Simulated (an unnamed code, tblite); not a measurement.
# C2H10N2O2Zr: a ladder of methods and basis sets

Aim: run the singlet of C2H10N2O2Zr at one geometry on many levels, and compare frontier levels, spin and run time.

Method: as each input shows; program: unnamed code, Gaussian basis.

Plan: GFN1-xTB, GFN2-xTB, PBE-D4/def2-TZVP, r2SCAN-D4/def2-TZVP, B97M-V/def2-TZVP, ωB97M-V/def2-TZVP, CAM-B3LYP-D4/def2-TZVP, PBE-D4/def2-SVP, PBE0-D4/def2-SVP, PBE0-D4/def2-TZVPD, PBE-D4/def2-TZVPD, B97M-V/def2-TZVPD, CCSD(T)/def2-SVP, MP2/def2-TZVP, RPA/def2-TZVP.

2 further runs of the same task are left out: 2 set aside as unsound or not needed. Runs told in other sessions of the task aren't counted.

### 1 The relaxed structure

The singlet was relaxed beforehand with B3LYP-D4/def2-SVP.

17 atoms, charge 0, spin multiplicity 1.

Bond lengths: Zr1–N2 2.059 Å, Zr1–N5 2.059 Å, Zr1–O8 1.943 Å, Zr1–O13 1.943 Å, N2–H3 1.020 Å, N2–H4 1.019 Å, N5–H6 1.019 Å, N5–H7 1.020 Å, O8–C9 1.389 Å, C9–H10 1.107 Å, C9–H11 1.106 Å, C9–H12 1.107 Å, O13–C14 1.389 Å, C14–H15 1.106 Å, C14–H16 1.107 Å, C14–H17 1.107 Å. Angles: N2–Zr1–N5 106.7°, N2–Zr1–O8 104.7°, N2–Zr1–O13 114.3°, N5–Zr1–O8 114.1°, N5–Zr1–O13 104.8°, O8–Zr1–O13 112.4°, Zr1–N2–H3 125.8°, Zr1–N2–H4 126.3°, H3–N2–H4 107.8°, Zr1–N5–H6 126.4°, Zr1–N5–H7 125.6°, H6–N5–H7 107.8°, Zr1–O8–C9 167.2°, O8–C9–H10 111.5°, O8–C9–H11 110.9°, O8–C9–H12 111.3°, H10–C9–H11 107.6°, H10–C9–H12 107.7° and more.

Zr takes a core potential in the def2 sets. No spin-orbit coupling is included.

PBE0-D4/def2-TZVP was run before; its log isn't repeated, and its numbers join the tables.

### 2 GFN1-xTB

Tight binding, by tblite at 300 K electronic temperature and without a spin-polarisation term:

```python
tblite.interface.Calculator('GFN1-xTB', numbers, positions, charge=0, uhf=0).singlepoint()
```

Energy -733.5601 eV, HOMO -9.91 eV, LUMO -7.54 eV.

### 3 GFN2-xTB

Tight binding, by tblite at 300 K electronic temperature and without a spin-polarisation term:

```python
tblite.interface.Calculator('GFN2-xTB', numbers, positions, charge=0, uhf=0).singlepoint()
```

Energy -679.8933 eV, HOMO -9.23 eV, LUMO -6.29 eV.

### 4 PBE-D4/def2-TZVP

start.molden holds the orbitals of an earlier run on this state, given as this run's starting guess.

in.yaml reads:

```yaml
crystal:
  periodic: [false, false, false]
  atoms:
    - {symbol: Zr, position_ang: [0.436027, 0.219384, 0.260295]}
    - {symbol: N, position_ang: [0.491225, 1.017545, 2.157683]}
    - {symbol: H, position_ang: [1.182798, 0.801433, 2.875290]}
    - {symbol: H, position_ang: [-0.199131, 1.644833, 2.568666]}
    - {symbol: N, position_ang: [2.335412, 0.401917, -0.514271]}
    - {symbol: H, position_ang: [2.835569, -0.297444, -1.061840]}
    - {symbol: H, position_ang: [2.916337, 1.238952, -0.471524]}
    - {symbol: O, position_ang: [-0.906040, 1.266813, -0.676679]}
    - {symbol: C, position_ang: [-1.677879, 1.975633, -1.589077]}
    - {symbol: H, position_ang: [-1.047182, 2.545381, -2.297992]}
    - {symbol: H, position_ang: [-2.336189, 2.698038, -1.070909]}
    - {symbol: H, position_ang: [-2.324091, 1.299687, -2.180624]}
    - {symbol: O, position_ang: [0.058726, -1.685949, 0.205039]}
    - {symbol: C, position_ang: [-0.353782, -2.997331, 0.406246]}
    - {symbol: H, position_ang: [0.496830, -3.698449, 0.310859]}
    - {symbol: H, position_ang: [-1.118929, -3.295721, -0.335359]}
    - {symbol: H, position_ang: [-0.789704, -3.134724, 1.414196]}
basis:
  gaussian: {orbitals: def2-TZVP, initial_orbitals: start.molden}
hamiltonian: {xc: pbe, dispersion: d4}
scf: {omitted_lower_state_checks: [starts]}
output: {orbitals: {seedname: orbitals}}
```

The run is started by

```sh
$ dft run in.yaml --threads 4 --pin off --events-out ev --progress --plain --max-ram 4787MiB
```

Output:

```text
Functional definition: PBE
  name "PBE"
  cite "Perdew, Burke & Ernzerhof, Phys. Rev. Lett. 77, 3865 (1996) doi:10.1103/PhysRevLett.77.3865"
  parent pbe
  parameter kappa = 0.804
  parameter beta = 0.06672455060314922
  exchange = pbe_x(kappa = kappa, mu = beta*pi^2/3)
  correlation = pbe_c(beta = beta)
these checks for a lower state are left out or cut short: starts
1733 factors; their error is unknown
mean field evaluation 1: about -10589.9350 eV, gradient 1.2e1 eV
mean field evaluation 2: about -10590.1381 eV, gradient 1.9e-1 eV
mean field evaluation 4: about -10590.1054 eV, gradient 5.7e-4 eV
mean field -10590.10540446 eV, -389.1791953827 hartree, gradient 2.6e-5 eV, S^2 0.000000; 0 other end points of the search recorded, 0 dependent functions left out
reference -10590.10550031 eV, -389.1791989050 hartree; 32, 32 occupied and 254, 254 virtual orbitals, 1733 factors
Total energy: -10590.44490033 eV, -389.1916716258 hartree
Checks for a lower state left out: starts
```

Wall time 7.5 s (4 threads of AMD EPYC, shared host).

Report: HOMO -5.25 eV, LUMO -0.88 eV.

### 5 r2SCAN-D4/def2-TZVP

Edit in.yaml of step 4 so:

```diff
@@ -22,3 +22,3 @@
   gaussian: {orbitals: def2-TZVP, initial_orbitals: start.molden}
-hamiltonian: {xc: pbe, dispersion: d4}
+hamiltonian: {xc: r2scan, dispersion: d4}
 scf: {omitted_lower_state_checks: [starts]}
```

Same command.

Output:

```text
Functional definition: r2SCAN
  name "r2SCAN"
  cite "Furness, Kaplan, Ning, Perdew & Sun, J. Phys. Chem. Lett. 11, 8208 (2020) doi:10.1021/acs.jpclett.0c02405"
  cite "Furness, Kaplan, Ning, Perdew & Sun, J. Phys. Chem. Lett. 11, 9248 (2020) doi:10.1021/acs.jpclett.0c03077"
  parent r2scan
  parameter k0 = 0.174
  parameter k1 = 0.065
  parameter a1 = 4.9479
  exchange = r2scan_x(k0 = k0, k1 = k1, a1 = a1)
  correlation = r2scan_c
these checks for a lower state are left out or cut short: starts
1733 factors; their error is unknown
mean field evaluation 1: about -10596.3317 eV, gradient 5.9e0 eV
mean field evaluation 2: about -10596.3950 eV, gradient 5.8e-2 eV
mean field evaluation 4: about -10596.3653 eV, gradient 2.9e-4 eV
mean field -10596.36528804 eV, -389.4092418613 hartree, gradient 2.2e-5 eV, S^2 0.000000; 0 other end points of the search recorded, 0 dependent functions left out
reference -10596.36531981 eV, -389.4092430287 hartree; 32, 32 occupied and 254, 254 virtual orbitals, 1733 factors
Total energy: -10596.46005408 eV, -389.4127244487 hartree
Checks for a lower state left out: starts
```

Run time: 13 s. Hardware: 4 threads of AMD EPYC, shared host.

Report: HOMO -5.54 eV, LUMO -0.63 eV.

### 6 B97M-V/def2-TZVP

Edit in.yaml of step 5 so:

```diff
@@ -22,3 +22,3 @@
   gaussian: {orbitals: def2-TZVP, initial_orbitals: start.molden}
-hamiltonian: {xc: r2scan, dispersion: d4}
+hamiltonian: {xc: {name: B97M-V}}
 scf: {omitted_lower_state_checks: [starts]}
```

Launched as before.

Output, cut to the lines that bear on the results:

```text
Functional definition: B97M-V
  name "B97M-V"
  cite "Mardirossian & Head-Gordon, J. Chem. Phys. 142, 074111 (2015) doi:10.1063/1.4907719"
  cite "Becke, J. Chem. Phys. 107, 8554 (1997) doi:10.1063/1.475007"
  cite "Vydrov & Van Voorhis, J. Chem. Phys. 133, 244103 (2010) doi:10.1063/1.3521275"
  # Of w^i u^j: cxij and so on, Table III.
[...]
  gx(w, u) = cx00 + cx01*u + cx02*u^2 + (cx10 + cx11*u)*w
  gss(w, u) = css00 + css02*u^2 + css10*w + (css32*w^3 + css42*w^4)*u^2
  gos(w, u) = cos00 + cos01*u + cos03*u^3 + cos10*w + cos32*w^3*u^2
[...]
      + integral(e_c_pw_mod_opposite_spin*gos(b97_w_opposite, b97_u_opposite)) + vv10(b, c)
[...]
1733 factors; their error is unknown
[...]
mean field -10599.21574096 eV, -389.5139940739 hartree, gradient 2.0e-5 eV, S^2 0.000000; 0 other end points of the search recorded, 0 dependent functions left out
reference -10599.21587515 eV, -389.5139990053 hartree; 32, 32 occupied and 254, 254 virtual orbitals, 1733 factors
Total energy: -10599.21587515 eV, -389.5139990053 hartree
Checks for a lower state left out: starts
```

Run time: 31 s. Hardware: 4 threads of AMD EPYC, shared host; peak memory 0.59 GiB.

HOMO -5.61 eV, LUMO -0.73 eV.

### 7 ωB97M-V/def2-TZVP

Edit in.yaml of step 6 so:

```diff
@@ -22,3 +22,3 @@
   gaussian: {orbitals: def2-TZVP, initial_orbitals: start.molden}
-hamiltonian: {xc: {name: B97M-V}}
+hamiltonian: {xc: {name: wB97M-V}}
 scf: {omitted_lower_state_checks: [starts]}
```

Same command.

Output, cut to the lines that bear on the results:

```text
Functional definition: wB97M-V
  name "wB97M-V"
  cite "Mardirossian & Head-Gordon, J. Chem. Phys. 144, 214110 (2016) doi:10.1063/1.4952647"
  cite "Becke, J. Chem. Phys. 107, 8554 (1997) doi:10.1063/1.475007"
  cite "Vydrov & Van Voorhis, J. Chem. Phys. 133, 244103 (2010) doi:10.1063/1.3521275"
  # Of w^i u^j: cxij and so on, Table III.
[...]
  gx(w, u) = 1 - cx + cx01*u + cx10*w
  gss(w, u) = css00 + css04*u^4 + css10*w + css20*w^2 + css43*w^4*u^3
  gos(w, u) = cos00 + cos10*w + (cos20 + cos21*u)*w^2 + (cos60 + cos61*u)*w^6
[...]
      + integral(e_c_pw_mod_opposite_spin*gos(b97_w_opposite, b97_u_opposite)) + vv10(b, c)
[...]
1764 factors; their error is unknown
498 factors; integrals over basis functions are off by at most 1.1e-5 eV
[...]
mean field -10594.57864793 eV, -389.3435840483 hartree, gradient 9.0e-6 eV, S^2 0.000000; 0 other end points of the search recorded, 0 dependent functions left out
reference -10594.57875552 eV, -389.3435880020 hartree; 32, 32 occupied and 254, 254 virtual orbitals, 1764 factors
Total energy: -10594.57875552 eV, -389.3435880020 hartree
Checks for a lower state left out: starts
```

It took 33 s on 4 threads of AMD EPYC, shared host; peak memory 1.2 GiB.

Report: HOMO -8.98 eV, LUMO 0.98 eV.

### 8 CAM-B3LYP-D4/def2-TZVP

Edit in.yaml of step 7 so:

```diff
@@ -22,3 +22,3 @@
   gaussian: {orbitals: def2-TZVP, initial_orbitals: start.molden}
-hamiltonian: {xc: {name: wB97M-V}}
+hamiltonian: {xc: {name: CAM-B3LYP}, dispersion: d4}
 scf: {omitted_lower_state_checks: [starts]}
```

Same command.

Output, cut to the lines that bear on the results:

```text
Functional definition: CAM-B3LYP
  name "CAM-B3LYP"
  cite "Yanai, Tew & Handy, Chem. Phys. Lett. 393, 51 (2004) doi:10.1016/j.cplett.2004.06.011"
  cite "Iikura, Tsuneda, Yanai & Hirao, J. Chem. Phys. 115, 3540 (2001) doi:10.1063/1.1383587"
  cite "Becke, Phys. Rev. A 38, 3098 (1988) doi:10.1103/PhysRevA.38.3098"
  cite "Lee, Yang & Parr, Phys. Rev. B 37, 785 (1988) doi:10.1103/PhysRevB.37.785"
  cite "Vosko, Wilk & Nusair, Can. J. Phys. 58, 1200 (1980) doi:10.1139/p80-159"
[...]
  # Exact exchange under (alpha + beta erf(omega r))/r, Becke's under what is left of 1/r.
[...]
1767 factors; their error is unknown
533 factors; integrals over basis functions are off by at most 1.5e-5 eV
[...]
mean field -10595.89181329 eV, -389.3918419849 hartree, gradient 1.5e-5 eV, S^2 0.000000; 0 other end points of the search recorded, 0 dependent functions left out
reference -10595.89202301 eV, -389.3918496919 hartree; 32, 32 occupied and 254, 254 virtual orbitals, 1767 factors
Total energy: -10596.19439485 eV, -389.4029616520 hartree
Checks for a lower state left out: starts
```

Run time: 14 s. Hardware: 4 threads of AMD EPYC, shared host; peak memory 1.1 GiB.

From the report: HOMO -8.03 eV, LUMO 0.63 eV.

### 9 PBE-D4/def2-SVP

Edit in.yaml of step 8 so:

```diff
@@ -21,4 +21,4 @@
 basis:
-  gaussian: {orbitals: def2-TZVP, initial_orbitals: start.molden}
-hamiltonian: {xc: {name: CAM-B3LYP}, dispersion: d4}
+  gaussian: {orbitals: def2-SVP, initial_orbitals: start.molden}
+hamiltonian: {xc: pbe, dispersion: d4}
 scf: {omitted_lower_state_checks: [starts]}
```

The command is unchanged.

Output:

```text
Functional definition: PBE
  name "PBE"
  cite "Perdew, Burke & Ernzerhof, Phys. Rev. Lett. 77, 3865 (1996) doi:10.1103/PhysRevLett.77.3865"
  parent pbe
  parameter kappa = 0.804
  parameter beta = 0.06672455060314922
  exchange = pbe_x(kappa = kappa, mu = beta*pi^2/3)
  correlation = pbe_c(beta = beta)
these checks for a lower state are left out or cut short: starts
1804 factors; their error is unknown
mean field evaluation 1: about -10578.6504 eV, gradient 1.2e1 eV
mean field evaluation 2: about -10579.0662 eV, gradient 3.3e-1 eV
mean field evaluation 4: about -10579.0063 eV, gradient 7.5e-4 eV
mean field -10579.00626549 eV, -388.7713095486 hartree, gradient 6.9e-6 eV, S^2 0.000000; 0 other end points of the search recorded, 0 dependent functions left out
reference -10579.00636286 eV, -388.7713131271 hartree; 32, 32 occupied and 133, 133 virtual orbitals, 1804 factors
Total energy: -10579.34576289 eV, -388.7837858480 hartree
Checks for a lower state left out: starts
```

It took 4.4 s on 4 threads of AMD EPYC, shared host.

Report: HOMO -5.02 eV, LUMO -0.68 eV.

### 10 PBE0-D4/def2-SVP

Edit in.yaml of step 9 so:

```diff
@@ -22,3 +22,3 @@
   gaussian: {orbitals: def2-SVP, initial_orbitals: start.molden}
-hamiltonian: {xc: pbe, dispersion: d4}
+hamiltonian: {xc: pbe0, dispersion: d4}
 scf: {omitted_lower_state_checks: [starts]}
```

Launched as before.

Output:

```text
Functional definition: PBE0
  name "PBE0"
  cite "Adamo & Barone, J. Chem. Phys. 110, 6158 (1999) doi:10.1063/1.478522"
  cite "Perdew, Burke & Ernzerhof, Phys. Rev. Lett. 77, 3865 (1996) doi:10.1103/PhysRevLett.77.3865"
  parent pbe
  parameter a = 0.25
  parameter kappa = 0.804
  parameter beta = 0.06672455060314922
  exchange = (1 - a)*pbe_x(kappa = kappa, mu = beta*pi^2/3) + a*exact_x
  correlation = pbe_c(beta = beta)
these checks for a lower state are left out or cut short: starts
1879 factors; their error is unknown
mean field evaluation 1: about -10578.5235 eV, gradient 9.6e0 eV
mean field evaluation 2: about -10578.7493 eV, gradient 1.6e-1 eV
mean field evaluation 4: about -10578.7765 eV, gradient 1.7e-4 eV
mean field -10578.77648676 eV, -388.7628653363 hartree, gradient 1.9e-5 eV, S^2 0.000000; 0 other end points of the search recorded, 0 dependent functions left out
reference -10578.77656040 eV, -388.7628680425 hartree; 32, 32 occupied and 133, 133 virtual orbitals, 1879 factors
Total energy: -10579.07039608 eV, -388.7736663046 hartree
Checks for a lower state left out: starts
```

Wall time 6.5 s (4 threads of AMD EPYC, shared host).

Report: HOMO -6.43 eV, LUMO 0.11 eV.

[end of part 1 of 2]
